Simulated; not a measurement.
# CuSe2: structure and electronic properties, part 2 of 3

This session takes CuSe2 and sets out to relax cell and atoms and compute bands, density of states and charges.

DFT r2SCAN, scalar-relativistic, plane waves, PAW.

## 3. Full relaxation

File input.yaml:

```yaml
crystal:
  lattice:
    - [5.0226, 0.0, 0.0]
    - [0.0, 6.1957, 0.0]
    - [0.0, 0.0, 3.7468]
  atoms:
    - { symbol: Cu, position: [0.0, 0.0, 0.0] }
    - { symbol: Cu, position: [0.5, 0.5, 0.5] }
    - { symbol: Se, position: [0.1835, 0.3849, 0.0] }
    - { symbol: Se, position: [0.8165, 0.6151, 0.0] }
    - { symbol: Se, position: [0.6835, 0.1151, 0.5] }
    - { symbol: Se, position: [0.3165, 0.8849, 0.5] }
basis:
  ecutwfc: 500
kpoints:
  mp_grid: { grid: [8, 6, 10] }
hamiltonian:
  xc: r2scan
scf:
  occupations: { method: gaussian, width: 0.1 }
output:
  forces: true
  stress: true
  eigenvalues: true
  write_density: true
  write_potential: true
  elf: true
  volumetric_format: npy
relax:
  adjacent_minimum: "off"
  f_tol: 0.005
  max_steps: 80
  cell: { stress_tol: 0.05 }
```

On the command line:

```
> dft run input.yaml --threads 1 --pin off --max-ram 2560MiB --backend cpu --events-out ev --progress --plain --runs-dir out
```

Output:

```text
Warning: RAYON_NUM_THREADS=1 ignored (pool sized by the plan → 1); use --threads N
Engine: dft, aarch64-unknown-linux-gnu
Pseudopotentials: kind: paw
Pseudopotential: Cu, paw, valence charge 19, recommended cutoff 500 eV (meta_gga), Cu.paw
Pseudopotential: Se, paw, valence charge 16, recommended cutoff 500 eV (meta_gga), Se.paw
Functional definition: r2SCAN
  parameter k0 = 0.174
  parameter k1 = 0.065
  parameter a1 = 4.9479
  exchange = r2scan_x(k0 = k0, k1 = k1, a1 = a1)
  correlation = r2scan_c
Crystal: 6 atoms, lattice volume = 116.595 Å³
Basis set: ecut = 500 eV, 2985 PW (Γ), exchange–correlation on 160×192×120 points (64 copies of the dense FFT grid, shifted against one another)
Bands: 62, of which v1, the nominal top of the filled ones, is band 51 counted from 1 (50 counted from 0)
Symmetry: 8 space group operations
Space group: Pnnm (ITA 58), of the structure as read, at distance tolerance 4.9e-5 Å
k-points: 120 of 480
Non-local potential: Cu, projectors of the file, l = 0: 3, l = 1: 2, l = 2: 3, l = 3: 1
Non-local potential: Se, projectors of the file, l = 0: 2, l = 1: 2, l = 2: 3, l = 3: 1
PAW form: soft (Blöchl's): semilocal exchange-correlation on the pseudo side does not see the compensation charge
PAW frozen core: Cu, regenerated for the run's functional (the file was generated under x = pbe(κ = 0.804, μ = 0.2195149727645171), c = pbe(β = 0.06672455060314922))
PAW frozen core: Se, regenerated for the run's functional (the file was generated under x = pbe(κ = 0.804, μ = 0.2195149727645171), c = pbe(β = 0.06672455060314922))
PAW one-centre angular grid: Cu, 590 points (default); XC on 160 Gauss nodes
PAW one-centre angular grid: Se, 590 points (default); XC on 160 Gauss nodes
Initial density: superposition of atomic densities (neutral atoms: chi_scale 0, normalization atom), corrected by the library's trained network
Initial wavefunctions: pseudopotential atomic-orbital guess
Functional: x = r2scan, c = r2scan; τ floored in thin density (d = 2e-4 eV/Å³)
SCF iter   1: F=—  HF=-35175.816253 eV  |F-HF|=—  |Δ(HF+E_count)|=         —  Δρ=2.21e-2  dr2=3.36e-1  dr2_τ=9.35e-3  ethr=1.77e-3  ⟨swp⟩=5.1  Hψ=25226  notcnv=0  defer=75
preconditioner: auto → LDOS  [metal: Δε(μ)=0.010 eV  Ē_g=10.689 eV  σ=0.100 eV  W_gap=0.05  n_scr=38 (ndim 8)  ℏωp=23.3 eV  f_vac=0.034  D(μ)=2.52/eV (n_scr^D=14)  β→1.0]
SCF iter   2: F=—  HF=-35175.823567 eV  |F-HF|=—  |Δ(HF+E_count)|=   7.31e-3  Δρ=8.22e-3  dr2=4.18e-2  dr2_τ=1.06e-3  ethr=3.29e-4  ⟨swp⟩=2.0  Hψ=15431  notcnv=0  defer=644
SCF iter   3: F=—  HF=-35175.815514 eV  |F-HF|=—  |Δ(HF+E_count)|=   8.05e-3  Δρ=1.10e-2  dr2=9.31e-2  dr2_τ=4.74e-4  ethr=4.10e-5  ⟨swp⟩=2.0  Hψ=13590  notcnv=0  defer=644
SCF iter   4: F=—  HF=-35175.802161 eV  |F-HF|=—  |Δ(HF+E_count)|=   1.34e-2  Δρ=5.54e-3  dr2=2.23e-2  dr2_τ=2.47e-4  ethr=4.10e-5  ⟨swp⟩=2.0  Hψ=9230  notcnv=0  defer=642
SCF iter   5: F=—  HF=-35175.797600 eV  |F-HF|=—  |Δ(HF+E_count)|=   4.56e-3  Δρ=1.38e-3  dr2=1.41e-3  dr2_τ=1.42e-5  ethr=2.19e-5  ⟨swp⟩=2.0  Hψ=8846  notcnv=0  defer=642
SCF iter   6: F=—  HF=-35175.797344 eV  |F-HF|=—  |Δ(HF+E_count)|=   2.56e-4  Δρ=1.60e-4  dr2=1.30e-5  dr2_τ=6.41e-7  ethr=1.38e-6  ⟨swp⟩=2.0  Hψ=8530  notcnv=0  defer=642
SCF iter   7: F=—  HF=-35175.797344 eV  |F-HF|=—  |Δ(HF+E_count)|=   1.08e-7  Δρ=3.63e-5  dr2=1.60e-6  dr2_τ=2.09e-8  ethr=1.28e-8  ⟨swp⟩=2.0  Hψ=12923  notcnv=0  defer=642
SCF iter   8: F=-35175.797344 eV  HF=-35175.797344 eV  |F-HF|=5.24e-8  |Δ(HF+E_count)|=   4.02e-7  Δρ=7.26e-6  dr2=5.33e-8  dr2_τ=1.57e-9  ethr=9.80e-11  ⟨swp⟩=10.6  Hψ=57465  notcnv=0
SCF 1 converged in 8 iterations: F = -35175.797344 eV  dr2 = 5.33e-8
relax step   1: F+E_penalty+E_count = -35175.79734394 eV  Δ(F+E_penalty+E_count) = +0.000e0 eV  max|allowed force component| = 9.326e-2 eV/Å  Δτ_max = 0.0000 Å  P = +0.538 GPa  Ω = 116.595 Å³  (8 SCF iters, dr2 threshold 1.00e-7 eV, accepted)
Crystal: 6 atoms, lattice volume = 117.402 Å³
Basis set: ecut = 500 eV, 2989 PW (Γ), exchange–correlation on 160×192×120 points (64 copies of the dense FFT grid, shifted against one another)
Initial density: handed on by an earlier stage of this run
Initial wavefunctions: those handed on with the density
iter 1 solved again at ethr=1.31e-6 eV; its pass at ethr=3.10e-3 eV (dr2=1.34e-3 eV) is discarded
SCF iter   1: F=—  HF=-35175.796033 eV  |F-HF|=—  |Δ(HF+E_count)|=         —  Δρ=1.01e-3  dr2=1.38e-3  dr2_τ=3.87e-3  ethr=1.31e-6  ⟨swp⟩=2.1  Hψ=33791  notcnv=0
preconditioner: auto → LDOS  [metal: Δε(μ)=0.026 eV  Ē_g=10.532 eV  σ=0.100 eV  W_gap=0.14  n_scr=38 (ndim 8)  ℏωp=23.2 eV  f_vac=0.039  D(μ)=2.69/eV (n_scr^D=16)  β→1.0]
SCF iter   2: F=—  HF=-35175.800675 eV  |F-HF|=—  |Δ(HF+E_count)|=   4.64e-3  Δρ=8.06e-4  dr2=7.53e-4  dr2_τ=9.01e-6  ethr=1.31e-6  ⟨swp⟩=2.0  Hψ=13605  notcnv=0
SCF iter   3: F=—  HF=-35175.800435 eV  |F-HF|=—  |Δ(HF+E_count)|=   2.41e-4  Δρ=1.50e-4  dr2=1.84e-5  dr2_τ=7.98e-7  ethr=7.38e-7  ⟨swp⟩=2.0  Hψ=10001  notcnv=0
SCF iter   4: F=—  HF=-35175.800436 eV  |F-HF|=—  |Δ(HF+E_count)|=   1.00e-6  Δρ=1.79e-4  dr2=2.26e-5  dr2_τ=1.07e-7  ethr=1.80e-8  ⟨swp⟩=2.0  Hψ=13586  notcnv=0
SCF iter   5: F=—  HF=-35175.800433 eV  |F-HF|=—  |Δ(HF+E_count)|=   2.61e-6  Δρ=4.52e-5  dr2=2.55e-6  dr2_τ=3.39e-8  ethr=1.80e-8  ⟨swp⟩=2.0  Hψ=9299  notcnv=0
SCF iter   6: F=—  HF=-35175.800433 eV  |F-HF|=—  |Δ(HF+E_count)|=   8.47e-8  Δρ=4.50e-5  dr2=1.77e-6  dr2_τ=9.52e-9  ethr=5.88e-10  ⟨swp⟩=7.8  Hψ=47638  notcnv=0
SCF iter   7: F=-35175.800433 eV  HF=-35175.800433 eV  |F-HF|=1.57e-8  |Δ(HF+E_count)|=   3.09e-7  Δρ=5.05e-6  dr2=2.05e-8  dr2_τ=7.20e-10  ethr=5.88e-10  ⟨swp⟩=6.0  Hψ=46270  notcnv=0
SCF 2 converged in 7 iterations: F = -35175.800433 eV  dr2 = 2.05e-8
relax step   2: F+E_penalty+E_count = -35175.80043273 eV  Δ(F+E_penalty+E_count) = -3.089e-3 eV  max|allowed force component| = 2.112e-2 eV/Å  Δτ_max = 0.0126 Å  P = -0.015 GPa  Ω = 117.402 Å³  energy of the carried Pulay correction = -1.637e-4 eV  (7 SCF iters, dr2 threshold 6.00e-7 eV, accepted)
Crystal: 6 atoms, lattice volume = 117.356 Å³
iter 1 solved again at ethr=4.78e-8 eV; its pass at ethr=3.10e-3 eV (dr2=4.88e-5 eV) is discarded
SCF iter   1: F=—  HF=-35175.800526 eV  |F-HF|=—  |Δ(HF+E_count)|=         —  Δρ=2.24e-4  dr2=4.92e-5  dr2_τ=1.30e-4  ethr=4.78e-8  ⟨swp⟩=2.0  Hψ=28885  notcnv=0
preconditioner: auto → LDOS  [metal: Δε(μ)=0.030 eV  Ē_g=10.538 eV  σ=0.100 eV  W_gap=0.17  n_scr=38 (ndim 8)  ℏωp=23.2 eV  f_vac=0.039  D(μ)=2.69/eV (n_scr^D=16)  β→1.0]
SCF iter   2: F=—  HF=-35175.800646 eV  |F-HF|=—  |Δ(HF+E_count)|=   1.20e-4  Δρ=1.18e-4  dr2=1.98e-5  dr2_τ=2.40e-7  ethr=4.78e-8  ⟨swp⟩=2.0  Hψ=12653  notcnv=0
SCF iter   3: F=—  HF=-35175.800631 eV  |F-HF|=—  |Δ(HF+E_count)|=   1.45e-5  Δρ=2.26e-5  dr2=3.96e-7  dr2_τ=1.14e-8  ethr=1.94e-8  ⟨swp⟩=2.0  Hψ=10074  notcnv=0
SCF iter   4: F=—  HF=-35175.800631 eV  |F-HF|=—  |Δ(HF+E_count)|=   2.40e-7  Δρ=2.47e-5  dr2=4.25e-7  dr2_τ=2.58e-9  ethr=3.88e-10  ⟨swp⟩=2.0  Hψ=13590  notcnv=0
SCF iter   5: F=-35175.800631 eV  HF=-35175.800631 eV  |F-HF|=3.63e-9  |Δ(HF+E_count)|=   9.32e-8  Δρ=2.22e-6  dr2=6.75e-9  dr2_τ=2.11e-10  ethr=2.73e-11  ⟨swp⟩=6.0  Hψ=45829  notcnv=0
SCF 3 converged in 5 iterations: F = -35175.800631 eV  dr2 = 6.75e-9
relax step   3: F+E_penalty+E_count = -35175.80063126 eV  Δ(F+E_penalty+E_count) = -1.985e-4 eV  max|allowed force component| = 5.114e-3 eV/Å  Δτ_max = 0.0029 Å  P = +0.001 GPa  Ω = 117.356 Å³  energy of the carried Pulay correction = -1.543e-4 eV  (5 SCF iters, dr2 threshold 2.79e-8 eV, accepted)
Crystal: 6 atoms, lattice volume = 117.347 Å³
iter 1 solved again at ethr=1.91e-9 eV; its pass at ethr=3.10e-3 eV (dr2=1.94e-6 eV) is discarded
SCF iter   1: F=—  HF=-35175.800644 eV  |F-HF|=—  |Δ(HF+E_count)|=         —  Δρ=5.43e-5  dr2=1.88e-6  dr2_τ=4.79e-6  ethr=1.91e-9  ⟨swp⟩=2.0  Hψ=27301  notcnv=0
preconditioner: auto → LDOS  [metal: Δε(μ)=0.030 eV  Ē_g=10.538 eV  σ=0.100 eV  W_gap=0.17  n_scr=38 (ndim 8)  ℏωp=23.2 eV  f_vac=0.039  D(μ)=2.68/eV (n_scr^D=14)  β→1.0]
SCF iter   2: F=—  HF=-35175.800648 eV  |F-HF|=—  |Δ(HF+E_count)|=   4.63e-6  Δρ=2.13e-5  dr2=4.92e-7  dr2_τ=6.45e-9  ethr=1.84e-9  ⟨swp⟩=2.0  Hψ=13587  notcnv=0
SCF iter   3: F=—  HF=-35175.800648 eV  |F-HF|=—  |Δ(HF+E_count)|=   1.43e-7  Δρ=7.98e-6  dr2=4.70e-8  dr2_τ=7.44e-10  ethr=4.82e-10  ⟨swp⟩=3.0  Hψ=13924  notcnv=0
SCF iter   4: F=—  HF=-35175.800648 eV  |F-HF|=—  |Δ(HF+E_count)|=   4.76e-9  Δρ=4.00e-6  dr2=1.03e-8  dr2_τ=9.16e-11  ethr=4.60e-11  ⟨swp⟩=2.0  Hψ=13573  notcnv=0
SCF iter   5: F=-35175.800648 eV  HF=-35175.800648 eV  |F-HF|=5.82e-10  |Δ(HF+E_count)|=   1.30e-9  Δρ=9.28e-7  dr2=7.62e-10  dr2_τ=2.17e-11  ethr=1.60e-12  ⟨swp⟩=5.0  Hψ=39882  notcnv=0
SCF 4 converged in 5 iterations: F = -35175.800648 eV  dr2 = 7.62e-10
relax step   4: F+E_penalty+E_count = -35175.80064829 eV  Δ(F+E_penalty+E_count) = -1.703e-5 eV  max|allowed force component| = 2.760e-3 eV/Å  Δτ_max = 0.0005 Å  P = -0.000 GPa  Ω = 117.347 Å³  energy of the carried Pulay correction = -1.526e-4 eV  (5 SCF iters, dr2 threshold 1.63e-9 eV, accepted)
Initial wavefunctions: pseudopotential atomic-orbital guess (no wavefunctions were taken with the density)
iter 1 solved again at ethr=8.49e-8 eV; its pass at ethr=3.10e-3 eV (dr2=8.66e-5 eV) is discarded
SCF iter   1: F=—  HF=-35175.800727 eV  |F-HF|=—  |Δ(HF+E_count)|=         —  Δρ=9.61e-5  dr2=2.22e-7  dr2_τ=8.12e-8  ethr=8.49e-8  ⟨swp⟩=3.0  Hψ=42142  notcnv=0
SCF iter   2: F=—  HF=-35175.800815 eV  |F-HF|=—  |Δ(HF+E_count)|=   8.83e-5  Δρ=3.20e-5  dr2=8.56e-7  dr2_τ=3.95e-9  ethr=2.18e-10  ⟨swp⟩=2.0  Hψ=13592  notcnv=0
SCF iter   3: F=—  HF=-35175.800815 eV  |F-HF|=—  |Δ(HF+E_count)|=   1.51e-7  Δρ=4.92e-6  dr2=4.59e-8  dr2_τ=8.02e-10  ethr=2.18e-10  ⟨swp⟩=2.0  Hψ=13573  notcnv=0
SCF iter   4: F=—  HF=-35175.800815 eV  |F-HF|=—  |Δ(HF+E_count)|=   1.46e-8  Δρ=1.20e-5  dr2=1.03e-7  dr2_τ=6.41e-10  ethr=4.50e-11  ⟨swp⟩=2.0  Hψ=13573  notcnv=0  recentre
SCF iter   5: F=—  HF=-35175.800815 eV  |F-HF|=—  |Δ(HF+E_count)|=   2.44e-8  Δρ=9.15e-7  dr2=9.67e-10  dr2_τ=5.75e-11  ethr=4.50e-11  ⟨swp⟩=2.0  Hψ=13338  notcnv=0
SCF iter   6: F=-35175.800815 eV  HF=-35175.800815 eV  |F-HF|=1.46e-11  |Δ(HF+E_count)|=  8.15e-10  Δρ=1.55e-7  dr2=9.80e-12  dr2_τ=2.04e-12  ethr=1.00e-12  ⟨swp⟩=4.1  Hψ=39076  notcnv=0
SCF 5 converged in 6 iterations: F = -35175.800815 eV  dr2 = 9.80e-12
relax step   5: F+E_penalty+E_count = -35175.80081473 eV  Δ(F+E_penalty+E_count) = -1.664e-4 eV  max|allowed force component| = 2.767e-3 eV/Å  Δτ_max = 0.0000 Å  P = +0.001 GPa  Ω = 117.347 Å³  stress off target by 3.26e-2 GPa  SCF on the basis re-selected at this cell (its energy is not comparable with the rows above)  (6 SCF iters)
basis re-selected at this cell: Δ(F+E_penalty+E_count) = -1.664e-4 eV, ΔP = +0.001 GPa vs the last step (what re-selecting the basis moved, of the pressure what is left beyond the Pulay correction that the steps carried, after the strain that the cell walked since its last selection, with what the two solves' SCF thresholds leave and, on support functions, any second-order correction that the steps lacked; it is no measure of the basis error at this ecutwfc). This SCF's stress stands 3.26e-2 GPa from its target on what of the cell is left free (relax.cell.stress_tol is 5.00e-2 GPa) and its largest allowed force component is 2.77e-3 eV/Å (relax.f_tol is 5.00e-3 eV/Å): within both
SCF converged after 6 iterations
Free energy (F): -35175.800815 eV
Harris-Foulkes:  -35175.800815 eV  (|F-HF|=1.46e-11)
Internal energy: -35175.787419 eV  (E = F + TS)
E sigma→0 (E₀):  -35175.794117 eV
Entropy (-TS):   -0.013396 eV (-2.233 meV/atom)
Fermi energy:    10.560652 eV
--- Per-component energies (eV) ---
  E_band       = -2457.831737
  E_kinetic    = 1070.160868
  E_local      = -19113.976877  (includes V_loc(G=0)·N_el)
  E_nonlocal   = -1573.886868
  E_hartree    = 8983.453999
  E_xc         = -557.298744
  E_vxc        = -666.609764  (∫ρ·V_xc dr)
  E_paw        = -11069.000964  (= ΣΔE_a)
  E_vpaw       = -178.177139  (= ΣTr[D̂ρ^β])
  E_aug_tail   = -0.000545  (compensation charges beyond the density's cutoff)
  E_vtau       = 37.750354  (kinetic-family band-sum trace: ∫τ·v_τ [+ j·A + Jᵃ·Aᵃ] dr)
  E_ewald      = -12907.576991
  E_core_change = -7.661297  (= ΣΔE_core)
  E_smearing   = -0.013396  (= −TS)
  E_closure    = 0.000000  (closes the sum)
  Σ components = -35175.800815   (vs F -35175.800815, Δ=0.00e0)
--- Forces (eV/Å), atoms counted from 1 ---
  atom   1  Cu     0.00000000    -0.00000000    -0.00000000
  atom   2  Cu    -0.00000000     0.00000000     0.00000000
  atom   3  Se    -0.00188757    -0.00276700     0.00000000
  atom   4  Se     0.00188757     0.00276700    -0.00000000
  atom   5  Se    -0.00188757     0.00276700    -0.00000000
  atom   6  Se     0.00188757    -0.00276700     0.00000000
  max |Σ_I F_I| component: 1.58e-30 eV/Å
--- Stress (GPa, compression-positive) ---
        0.014073      -0.000000      -0.000000
       -0.000000      -0.032561       0.000000
       -0.000000       0.000000       0.021626
  P = ⅓ Tr σ = 0.0010 GPa (0.010 kbar)
--- Band table (eV; the first three rows and the last of 120) ---
  k-point 0: bands = ["-105.7829", "-105.7829", "-61.6486", "-61.6485", "-61.6376", "-61.6376", "-61.5751", "-61.5751", "-38.7893", "-38.7888", "-38.7054", "-38.7046", "-38.6914", "-38.6906", "-38.6878", "-38.6868", "-38.6746", "-38.6743", "-38.6569", "-38.6566", "-38.5316", "-38.5310", "-38.5309", "-38.5304", "-38.5288", "-38.5280", "-38.5271", "-38.5267", "-5.7813", "-4.5144", "-2.0855", "-1.7396", "3.9696", "5.0098", "5.2906", "5.7950", "6.5479", "6.9072", "6.9529", "6.9904", "7.1982", "7.7236", "7.7646", "7.8361", "7.8407", "7.8772", "7.9759", "8.7187", "8.9077", "11.3459", "11.3914", "11.6408", "12.4889", "13.4889", "14.6065", "14.8715", "15.9014", "17.2299", "17.3600", "18.4711", "18.7370", "19.7744"]
  k-point 1: bands = ["-105.7829", "-105.7829", "-61.6486", "-61.6486", "-61.6376", "-61.6376", "-61.5751", "-61.5751", "-38.7893", "-38.7888", "-38.7054", "-38.7046", "-38.6914", "-38.6906", "-38.6878", "-38.6868", "-38.6746", "-38.6744", "-38.6569", "-38.6566", "-38.5316", "-38.5310", "-38.5309", "-38.5303", "-38.5288", "-38.5280", "-38.5270", "-38.5267", "-5.7273", "-4.5090", "-2.0525", "-1.7210", "4.0520", "5.0060", "5.2659", "5.7468", "6.5486", "6.5592", "6.9328", "7.1258", "7.1530", "7.6438", "7.7760", "7.7893", "7.8256", "7.8713", "8.0695", "8.5882", "8.9809", "11.0525", "11.2202", "11.3000", "12.5157", "13.4456", "14.8967", "15.0622", "16.0656", "17.2456", "17.7828", "18.5017", "18.8850", "19.0075"]
  k-point 2: bands = ["-105.7829", "-105.7829", "-61.6487", "-61.6486", "-61.6376", "-61.6376", "-61.5751", "-61.5751", "-38.7892", "-38.7888", "-38.7054", "-38.7047", "-38.6913", "-38.6906", "-38.6877", "-38.6869", "-38.6745", "-38.6744", "-38.6569", "-38.6566", "-38.5316", "-38.5310", "-38.5307", "-38.5302", "-38.5288", "-38.5282", "-38.5268", "-38.5266", "-5.5728", "-4.5049", "-1.9614", "-1.6738", "4.2877", "4.9544", "5.0546", "5.6602", "6.1560", "6.5860", "6.8956", "6.9764", "7.1151", "7.4725", "7.7953", "7.8020", "7.8541", "7.8765", "8.1429", "8.3998", "9.1324", "10.3378", "10.5393", "10.9967", "12.4129", "13.2871", "14.5968", "16.0895", "16.4796", "17.3950", "17.8013", "18.9192", "18.9206", "19.6237"]
  k-point 119: bands = ["-105.7829", "-105.7829", "-61.6488", "-61.6488", "-61.6376", "-61.6376", "-61.5751", "-61.5751", "-38.7890", "-38.7890", "-38.7055", "-38.7055", "-38.6909", "-38.6909", "-38.6874", "-38.6874", "-38.6738", "-38.6738", "-38.6569", "-38.6569", "-38.5316", "-38.5316", "-38.5297", "-38.5297", "-38.5283", "-38.5283", "-38.5268", "-38.5268", "-4.5855", "-4.5855", "-2.0714", "-2.0714", "4.4187", "4.4187", "4.4365", "4.4365", "6.6575", "6.6575", "6.8210", "6.8210", "7.5035", "7.5035", "7.7809", "7.7809", "7.9675", "7.9675", "8.0577", "8.0577", "9.9893", "9.9893", "10.4857", "10.4857", "11.9329", "11.9329", "15.5671", "15.5671", "16.4107", "16.4107", "17.9526", "17.9526", "18.7470", "18.7470"]
--- Relaxed structure (4 steps of the walk, 4 accepted, 1 SCFs on fresh bases) ---
  F+E_penalty+E_count = -35175.80081473 eV   max|allowed force component| = 2.767e-3 eV/Å   (the final SCF, on the basis selected at the relaxed cell)
  cell:  # Å, volume = 117.3474 Å³
    - [5.037873342277501, 8.178530114628482e-33, 1.1880293414100005e-33]
    - [1.008874268928517e-32, 6.177851604770109, 1.1765822302711126e-18]
    - [8.862557911032115e-34, 7.115286893135249e-19, 3.7704114355612584]
  atoms:
    - { symbol: Cu, position: [4.6770690619438666e-20, 4.812298811006241e-20, -5.6095438754944236e-36] }
    - { symbol: Cu, position: [0.5, 0.5000000000000001, 0.5] }
    - { symbol: Se, position: [0.1851294959603339, 0.38570977137647383, 7.433143630664087e-20] }
    - { symbol: Se, position: [0.8148705040396663, 0.6142902286235263, -7.433143630664084e-20] }
    - { symbol: Se, position: [0.6851294959603339, 0.11429022862352631, 0.5] }
    - { symbol: Se, position: [0.3148705040396661, 0.8857097713764739, 0.5] }
```

Wall time 10 min (1 thread of Arm Neoverse V1, shared host); peak memory 1.1 GiB.

Step by step:

```
step  energy from step 1 (eV/cell)  largest force component (eV/Å)  pressure (GPa)  volume (Å³)
   1                        0.0000                          0.0933            0.54       116.59
   2                       -0.0031                          0.0211           -0.02       117.40
   3                       -0.0033                          0.0051            0.00       117.36
   4                       -0.0033                          0.0028            0.00       117.35
   5                       -0.0035                          0.0028            0.00       117.35
```

Step 1 is the start. Step 5 repeats the geometry before it on a plane-wave basis chosen anew for that cell, so its energy need not be comparable with the rows above.

|  | before | after | change |
| --- | --- | --- | --- |
| a (Å) | 5.023 | 5.038 | +0.3 % |
| b (Å) | 6.196 | 6.178 | -0.3 % |
| c (Å) | 3.747 | 3.770 | +0.6 % |
| volume (Å³/atom) | 19.43 | 19.56 | +0.6 % |
| shortest distance (Å) | 2.331 | 2.340 | +0.4 % |
| space group (0.01 Å) | Pnnm | Pnnm | same |

The run keeps the 8 symmetry operations of the start, so it could not have lowered the symmetry.

Density in a lattice plane of the grid's cell (edges 5.04 and 6.18 Å, at 0.000 of the third edge), which holds Cu and Se.

Values in e/Å³, 12 rows by 10 columns:
```
 9.23  2.12  0.21  0.08  0.05  0.03  0.03  0.07  0.22  2.10
 0.36  0.20  0.10  0.07  0.05  0.03  0.05  0.12  0.26  0.35
 0.31  0.11  0.05  0.04  0.04  0.04  0.13  0.44  0.93  0.74
 0.53  0.15  0.07  0.05  0.04  0.07  0.31  2.26 17.34  5.29
 0.67  0.33  0.25  0.17  0.09  0.10  0.40  3.28 29.06  8.06
 0.69  1.05  1.82  0.72  0.24  0.08  0.24  0.72  1.82  1.05
 0.67  8.06 29.06  3.28  0.40  0.10  0.09  0.17  0.25  0.33
 0.53  5.29 17.34  2.26  0.31  0.07  0.04  0.05  0.07  0.15
 0.31  0.74  0.93  0.44  0.13  0.04  0.04  0.04  0.05  0.11
 0.36  0.35  0.26  0.12  0.05  0.03  0.05  0.07  0.10  0.20
 9.23  2.10  0.22  0.07  0.03  0.03  0.05  0.08  0.21  2.12
70.38  9.89  0.33  0.08  0.04  0.04  0.04  0.08  0.33  9.89
```
Columns run along the first of these edges and rows up along the second, over one cell in 10 and 12 even steps from the bottom left corner. Atoms in the plane (fractional): Cu at (0.00, 0.00), Se at (0.19, 0.39), Se at (0.81, 0.61).

ELF in the same plane.

Ten even steps from ' ' (0.02) to '@' (0.93):
```
##++--........                ......::++
::::..........                ........::
..........                  ::----::....
::....                  ..::++**####**==
**==..                  --++##%%%%@@%%%%
##++::                ::++**####**##%%%%
##++--....          ..--**####==::--++##
**++========--::..  ..==##%%##==....==**
##******######++--..  --**%%%%**====++##
######**##%%%%##++::  ::++##%%%%##**####
####++====**%%%%**--  ..--++######******
****==....==##%%##==..  ..::--========++
####++--::==####**--..          ....--++
##%%%%##**####**++::                ::++
**%%%%@@%%%%##++--                  ..==
::==**####**++::..                  ....
......::----::                  ........
::::........                ..........::
##++::......                ........--++
@@%%==::....                  ....::==%%
```
Columns run along the first of these edges and rows up along the second, over one cell in 20 and 20 even steps from the bottom left corner. Atoms in the plane (fractional): Cu at (0.00, 0.00), Se at (0.19, 0.39), Se at (0.81, 0.61).

Both are smooth fields of the valence electrons: close to the nuclei they are not physical.

Maxima of ELF outside the ion cores: 0.85 on the Se–Cu line, 0.9 Å from Se; 0.85 in the shell around Se, 0.8 Å from Se; 0.71 on the Se–Se line, 1.2 Å from Se.

(Part 2 of 3 ends here.)
